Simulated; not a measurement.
# HfTeSe: from a guess to a relaxed structure, part 3 of 3

Where does this trial cell of HfTeSe go when cell and atoms are let free?

DFT PBE, scalar-relativistic, plane waves, PAW. Earlier steps stand in the parts before.

### 6 Variant: ecutwfc 58.8 Ry, hubbard.sites [{species: Hf, l: d, u_eff: 3.0}], hubbard.double_counting fll

The input, input.yaml:

```yaml
crystal:
  lattice:
    - [5.0023225299, 0.0, 0.0]
    - [-2.501161265, 4.3321383888, 0.0]
    - [0.0, 0.0, 3.1992649628]
  atoms:
    - { symbol: Hf, position: [0.0, 0.0, 0.5] }
    - { symbol: Te, position: [0.6666666667, 0.3333333333, 0.0] }
    - { symbol: Se, position: [0.3333333333, 0.6666666667, 0.0] }
basis:
  ecutwfc: "58.8 Ry"
kpoints:
  mp_grid: { grid: [12, 12, 14] }
hamiltonian:
  xc: pbe
  hubbard: { sites: [{ species: Hf, l: d, u_eff: 3.0 }], double_counting: fll }
scf:
  occupations: { method: gaussian, width: 0.1 }
output:
  forces: true
  eigenvalues: true
  stress: true
```

The run is started by

```sh
$ dft run input.yaml --threads 1 --pin off --max-ram 2560MiB --backend cpu --events-out ev --progress --plain --runs-dir out
```

Standard output, shortened:

```text
Warning: RAYON_NUM_THREADS=1 ignored (pool sized by the plan → 1); use --threads N
Hf: projections on atomic orbitals take those of the free atom [Kr 4d10] 4f14 5s2 5p6 5d2 6s2, of charge +0.00 (hamiltonian.pseudopotentials.projection_atoms); the dataset's partial waves leave at most 4.9e-5 of an orbital's norm unspanned inside its sphere
[...]
--- Forces (eV/Å), atoms counted from 1 ---
  atom   1  Hf    -0.00000000    -0.00000000     0.00000000
  atom   2  Te    -0.00000000     0.00000000    -0.00000000
  atom   3  Se     0.00000000     0.00000000     0.00000000
[...]
--- Stress (GPa, compression-positive) ---
        2.657497      -0.000000       0.000000
       -0.000000       2.657497      -0.000000
        0.000000      -0.000000       2.369615
  P = ⅓ Tr σ = 2.5615 GPa (25.615 kbar)
--- Band table (eV; the first three rows and the last of 152) ---
[...]
Occupation matrices written to <dir>
```

It took 4.1 min on 1 thread of Intel Xeon at 2.50GHz (Skylake/Cascade Lake), shared host; peak memory 1.3 GiB.

| run | ending | energy change | pressure (GPa) | gap (eV) | force (eV/Å) | cycles | time |
| --- | --- | --- | --- | --- | --- | --- | --- |
| step 5 | converged | 0 | 0.0 | 0.00 | 0.00 | - | 6.3 min |
| variant | converged | +960.9 meV/atom (Hubbard term changed: no physical gain or loss) | 2.6 | 0.00 | 0.00 | 12 | 4.1 min |

Changing the cutoff, Hubbard U and double counting of the Hubbard term moves the energy by +960.9 meV/atom, and the pressure goes from 0.0 to 2.6 GPa. The U term adds an energy of its own, so the shift says nothing about which run is better.

### 7 What came out

This closing draws on all 3 parts. Changes of volume or cell count from the first structure of part 1.

| quantity | value |
| --- | --- |
| symmetry at the end (tolerance 0.05 Å) | space group P-6m2 (No. 187) |
| conventional cell | a = 5.002 Å, b = 5.002 Å, c = 3.199 Å, α = 90.00°, β = 90.00°, γ = 120.00° |
| volume | 23.11 Å³/atom |
| energy over the elements | +0.12 eV/atom |
| gap on the mesh | none (metal) |

What this shows: The space group P-6m2 (No. 187) is kept, and the volume per atom shrinks by 7.6 % from the first guess. With a positive formation energy it can't be a ground state. No finished test with a distortion of lower symmetry is shown, so the end may be a saddle point. The runs treat Hf, Te without spin-orbit coupling.
